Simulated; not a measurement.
Program: an electronic-structure code.

Input:

```yaml
accuracy: low
crystal:
  lattice:
    - [12.083042, 0.0, 0.0]
    - [0.0, 12.083042, 0.0]
    - [0.0, 0.0, 12.083042]
  atoms:
    - { symbol: K, position: [0.47690996, 0.45592291, 0.4872532] }
    - { symbol: Cs, position: [0.78126504, 0.95116353, 0.776174] }
    - { symbol: Cs, position: [0.22552268, 0.24616455, 0.21848309] }
    - { symbol: Bi, position: [0.03234931, 0.01573767, 0.04747238] }
    - { symbol: Br, position: [0.23235649, 0.47742541, 0.46184738] }
    - { symbol: Br, position: [0.5295867, 0.44974391, 0.20860203] }
    - { symbol: Br, position: [0.74005222, 0.47167382, 0.40978697] }
    - { symbol: Br, position: [0.69257494, 0.16241895, 0.54355219] }
    - { symbol: Br, position: [0.49357941, 0.72503619, 0.43986334] }
    - { symbol: Br, position: [0.43692432, 0.48872088, 0.74760657] }
    - { symbol: K, position: [0.06225128, -0.01401996, 0.54235928] }
    - { symbol: Cs, position: [0.24205435, 0.26442404, 0.7769906] }
    - { symbol: Cs, position: [0.76257209, 0.75404193, 0.20729037] }
    - { symbol: Bi, position: [0.48289142, 0.5044044, -0.00183073] }
    - { symbol: Br, position: [0.56296527, -0.19459717, 0.73706727] }
    - { symbol: Br, position: [0.01863278, 0.00037592, 0.28055199] }
    - { symbol: Br, position: [0.30828018, 0.04755009, 0.44873121] }
    - { symbol: Br, position: [-0.03333035, 0.70349735, 0.53169558] }
    - { symbol: Br, position: [-0.0133231, 0.25147748, 0.44258952] }
    - { symbol: Br, position: [0.05737329, -0.0471117, 0.83859678] }
    - { symbol: K, position: [0.01708196, 0.52453356, -0.05853595] }
    - { symbol: Cs, position: [0.27438165, 0.74435357, 0.29944436] }
    - { symbol: Cs, position: [0.75912964, 0.36466739, 0.71048356] }
    - { symbol: Bi, position: [0.50345451, -0.03401363, 0.53053324] }
    - { symbol: Br, position: [0.66418199, 0.62118484, -0.04566131] }
    - { symbol: Br, position: [0.03588854, 0.45333125, 0.70054734] }
    - { symbol: Br, position: [0.24148616, 0.43625405, -0.0122595] }
    - { symbol: Br, position: [-0.04832638, 0.24680973, -0.05300652] }
    - { symbol: Br, position: [0.0313966, 0.75661997, 0.08687957] }
    - { symbol: Br, position: [0.00678733, 0.52345384, 0.22082188] }
    - { symbol: K, position: [0.5025479, -0.08114883, -0.02247104] }
    - { symbol: Cs, position: [0.74736705, 0.1945956, 0.2590927] }
    - { symbol: Cs, position: [0.26119364, 0.73361601, 0.73061072] }
    - { symbol: Bi, position: [-0.02370178, 0.48066642, 0.44985541] }
    - { symbol: Br, position: [0.26640647, 0.07008034, 0.00776334] }
    - { symbol: Br, position: [0.4415558, 0.06912264, 0.70684829] }
    - { symbol: Br, position: [0.8024354, -0.02548274, 0.04074694] }
    - { symbol: Br, position: [0.34127657, 0.70789845, 0.02308612] }
    - { symbol: Br, position: [0.54402072, 0.30436704, -0.05683107] }
    - { symbol: Br, position: [0.54258103, 0.02226176, 0.28328859] }
basis:
  ecutwfc: 420.0
kpoints:
  mp_grid: { grid: [1, 1, 1] }
hamiltonian:
  xc: pbe
  dispersion: d3bj
scf:
  occupations: { method: fermi_dirac, width: 0.05 }
  lower_state_search: "off"
  max_iter: 63
md:
  timestep: 2
  n_steps: 25
  ensemble: nvt_langevin
  temperature: 1920.0
  initial_velocities: maxwell_boltzmann
  seed: 894101
  friction: 0.005
  temperature_schedule: [{ n_steps: 500, end_temperature: 100.0 }]
```

Run as:

```bash
$ dft run input.yaml --threads 4 --pin off --max-ram 10240MiB --backend cpu --events-out ev --progress --plain --runs-dir out
```

**Question.** Does this input run?

**Answer.** The program refused the input.

```
Error: invalid value for `md.temperature_schedule`: takes 500 steps (the sum of its n_steps), more than the run's md.n_steps: 25 — raise that, or shorten the schedule
```

The PBE-D3(BJ) dynamics run behind this (40 atoms in its input) lasted 0.06 s of wall time on 4 threads of Intel Xeon Platinum 8488C (Sapphire Rapids), with a peak memory of 0.14 GiB. The host was shared, and the program was a development build.
